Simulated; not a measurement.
Program: an electronic-structure code.

Input:

```yaml
crystal:
  lattice:
    - [6.243128, 0.0, 0.0]
    - [0.0, 8.509469, 0.0]
    - [-2.95646, 0.0, 5.502699]
  atoms:
    - { symbol: Cs, position: [0.42561028, 0.23157605, 0.77078576] }
    - { symbol: Cs, position: [0.59454131, 0.72824286, 0.280235] }
    - { symbol: Ba, position: [-0.00031323, 0.48158951, 0.00525948] }
    - { symbol: Ba, position: [0.97762655, 1.0016319, 0.9670757] }
    - { symbol: Si, position: [0.6623995, 0.22351943, 0.34662268] }
    - { symbol: Si, position: [0.31309297, 0.74666524, 0.61789302] }
    - { symbol: H, position: [0.51291501, -0.00637742, 0.45532635] }
    - { symbol: H, position: [0.43876485, 0.52399334, 0.50265583] }
    - { symbol: O, position: [0.82479033, 0.2057773, 0.20769518] }
    - { symbol: O, position: [0.18648534, 0.75027998, 0.78286108] }
    - { symbol: O, position: [0.87937631, 0.2287358, 0.63371606] }
    - { symbol: O, position: [0.15981209, 0.76513999, 0.32557405] }
    - { symbol: O, position: [0.45325048, 0.35943848, 0.23671994] }
    - { symbol: O, position: [0.5512903, 0.8553857, 0.70322288] }
    - { symbol: O, position: [0.52116511, 0.04552488, 0.31054482] }
    - { symbol: O, position: [0.49722441, 0.56823618, 0.67822846] }
basis:
  ecutwfc: 420.0
kpoints:
  mp_grid: { grid: [2, 2, 2] }
hamiltonian:
  xc: pbe
  dispersion: d3bj
scf:
  occupations: { method: fermi_dirac, width: 0.05 }
  lower_state_search: "off"
  max_iter: 81
md:
  timestep: 0.5
  n_steps: 25
  ensemble: nvt_langevin
  temperature: 1120.0
  initial_velocities: maxwell_boltzmann
  seed: 588805
  friction: 0.02
  dt: 0.5
```

Command:

```bash
$ dft run input.yaml --threads 1 --pin off --max-ram 3072MiB --backend cpu --events-out ev --progress --plain --runs-dir out
```

Task: Does this input run?

Result: The program refused the input.

```
Error: YAML parse error: error: line 42 column 3: unknown field `dt`, expected one of timestep, n_steps, ensemble, temperature, temperature_schedule, friction, pressure, stress_2d, fix_cell, beads, quantum_up_to, nose_hoover, initial_velocities, initial_site_velocities, seed, constraints, density_extrapolation, masses
  --> <input>:42:3
   |
40 |   seed: 588805
41 |   friction: 0.02
42 |   dt: 0.5
   |   ^ unknown field `dt`, expected one of timestep, n_steps, ensemble, temperature, temperature_schedule, friction, pressure, stress_2d, fix_cell, beads, quantum_up_to, nose_hoover, initial_velocities, initial_site_velocities, seed, constraints, density_extrapolation, masses
43 | checkpoint: { write: ck, compress: false, write_wavefunctions: fals…
```

Timing: the PBE-D3(BJ) dynamics run behind this (16 atoms in its input) lasted 0.03 s of wall time on one thread of Arm Neoverse N1. The host was shared with other jobs. The program was a development build.
